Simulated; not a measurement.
**LaH3 (Fm-3m): convergence test of the plane-wave cutoff, by script**

How high a cutoff does LaH3 (Fm-3m) need? The task is a convergence test of the plane-wave cutoff, for LaH3 (Fm-3m).

Program: an electronic-structure code, driven from Python. Level of theory: DFT r2SCAN, plane waves, PAW. These are calculated values, not measurements.

### 1 The system

Symmetry: Fm-3m, No. 225, cubic system. Conventional cell: a = 5.573 Å, b = 5.573 Å, c = 5.573 Å, α = 90.00°, β = 90.00°, γ = 90.00°. Around La (site symmetry m-3m) lie 8 H at 2.41 Å. H (site symmetry m-3m) has 8 H at 2.41 Å as nearest neighbours. Around H (site symmetry -43m) lie 4 La at 2.41 Å and 4 H at 2.41 Å.

No structure file is read: the coordinates are typed or built in the script.

### 2 The code

File ecut.py:

```python
# -*- coding: utf-8 -*-
"""Convergence of LaH3 with the plane-wave cutoff."""

import dft as az
import pandas as pd

lattice = az.Lattice.of(
    (0.0, 2.786479, 2.786479),
    (2.786479, 0.0, 2.786479),
    (2.786479, 2.786479, 0.0),
)
sites = [
    ("La", (0.0, 0.0, 0.0)),
    ("H", (0.5, 0.5, 0.5)),
    ("H", (0.75, 0.75, 0.75)),
    ("H", (0.25, 0.25, 0.25)),
]
lah3 = az.Crystal(lattice=lattice)
for symbol, position in sites:
    lah3 = lah3.atom(symbol, position)

setup = (
    lah3.calculation()
    .functional("r2scan")
    .kpoints(8, 8, 8)
    .occupations("fermi_dirac")
    .stress()
)

rows = []
for value in [250, 325, 400, 475, 550, 625]:
    data = setup.basis(value).run(threads=1, pin="off").report
    rows.append((value, data["free_energy_ev"] / len(data["lattice"]["sites"]), data["n_iterations"], sum(data["stress_gpa"][i][i] for i in range(3)) / 3, data["n_pw"]))

table = pd.DataFrame(rows, columns=["cutoff (eV)", "F/atom (eV)", "iterations", "P (GPa)", "plane waves"])
print(table.round(5).to_string(index=False))

# the last row is the reference
for row in rows[:-1]:
    shift = 1000 * (row[1] - rows[-1][1])
    print(f"{row[0]}: {shift:+.2f} meV/atom" + ("  (within 5 meV)" if abs(shift) < 5 else ""))
```

### 3 The run

Command:

```
python ecut.py
```

Standard output:

```text
DeckWarning: basis.ecutwfc = 250 eV is below the records' recommended 500 eV, and the density's cutoff is lower with it unless basis.ecutrho_ratio is high enough to keep the records' density cutoff: compare with a run at a higher cutoff
DeckWarning: basis.ecutwfc = 325 eV is below the records' recommended 500 eV, and the density's cutoff is lower with it unless basis.ecutrho_ratio is high enough to keep the records' density cutoff: compare with a run at a higher cutoff
DeckWarning: basis.ecutwfc = 400 eV is below the records' recommended 500 eV, and the density's cutoff is lower with it unless basis.ecutrho_ratio is high enough to keep the records' density cutoff: compare with a run at a higher cutoff
DeckWarning: basis.ecutwfc = 475 eV is below the records' recommended 500 eV, and the density's cutoff is lower with it unless basis.ecutrho_ratio is high enough to keep the records' density cutoff: compare with a run at a higher cutoff
 cutoff (eV)  F/atom (eV)  iterations  P (GPa)  plane waves
         250  -1578.69047           6  0.46360          387
         325  -1578.79330           6  0.08395          561
         400  -1578.80504           6 -0.03734          749
         475  -1578.80662           6 -0.03787          965
         550  -1578.80721           6 -0.02908         1243
         625  -1578.80748           6 -0.02779         1471
250: +117.01 meV/atom
325: +14.18 meV/atom
400: +2.44 meV/atom  (within 5 meV)
475: +0.86 meV/atom  (within 5 meV)
550: +0.27 meV/atom  (within 5 meV)
```

(Warnings from the package without file and line.)

Wall time 12 s (1 thread of Intel Xeon Platinum 8375C at 2.90GHz (Ice Lake), shared host); peak memory 0.68 GiB.

Lines on the test bed's own set-up are left out of the output.

A comment line of the script is reworded here; the code is as run.

### 4 The engine's runs

The 6 runs, in the order started:

```tsv
run	cutoff (eV)	energy from run 6 (meV/atom)	pressure (GPa)	SCF cycles	CPU time (s)
1	250	117.01	0.46	6	1.1
2	325	14.18	0.08	6	1.1
3	400	2.44	-0.04	6	1.4
4	475	0.86	-0.04	6	1.8
5	550	0.27	-0.03	6	2.2
6	625	0.00	-0.03	6	3
```

Energies are free energies F = E - TS of the smeared occupations. 

### 5 What came out

| quantity | value |
| --- | --- |
| runs compared | 6 |
| last run but one, from the last | +0.27 meV/atom |
| within 5 meV/atom of the last run from | 400 |

Runs 1, 2, 3, 4: each has a cutoff under the recommended one, so what rests on them isn't a property of the system. From 400 eV on it stays within 5 meV an atom of the value at 625 eV; the first row (250 eV) is off by 117.0 meV and the last but one by 0.27 meV. The energy falls steadily, as expected when plane waves are added. The pressure moves from 0.46 to -0.03 GPa (the program's stress holds a Pulay correction, so it settles early). Pressure is positive in compression. The structure comes from a database of computed cells and needn't be a stable or known phase. Shifts are counted from the last row, which is itself no proven limit.
